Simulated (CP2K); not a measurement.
The system is MgTi.

```
Ti Mg
1.0
     2.89434    0.00000    0.00000
    -1.44717    2.50657    0.00000
     0.00000    0.00000    5.25892
Ti Mg
1 1
Direct
  0.66667 0.33333 0.50000
  0.00000 0.00000 0.00000
```

The cell comes from a database or a generator and needn't be the stable form of this composition.

Base run:

* Program: CP2K 2026.2
* Functional: PBE
* Potentials or basis: POTENTIAL_UZH Ti GTH-PBE-q12, Mg GTH-PBE-q10; TZVP-MOLOPT-PBE-GTH basis
* Density cutoff: 19048 eV
* k mesh: 11 × 11 × 5
* Occupations: gaussian, width 0.02 eV
* Spin: no spin polarisation

Its results: band gap on the k mesh none (metal or under the smearing width); pressure 1.1 GPa.

Question: The run is repeated on the same cell with these changes: functional from PBE to RPBE; ngrids from 4 to 5. What comes out?

Answer: Band gap on the k mesh none (metal or under the smearing width); pressure 3.3 GPa.

Caveats: the basis of atomic orbitals isn't converged, which shifts pressures, moduli and gaps; the potentials were made for another functional, which shifts forces and pressure (some runs).

Wall times with 2 atoms in the input: RPBE single point, 80 s; PBE single point, 2.9 min. They ran on one thread of Intel Xeon Platinum 8259CL (Skylake/Cascade Lake). Launch command: `OMP_NUM_THREADS=1 cp2k.psmp -i mgti_scf.inp -o mgti_scf.out`. This isn't a like-for-like benchmark. The hosts were shared with other jobs.
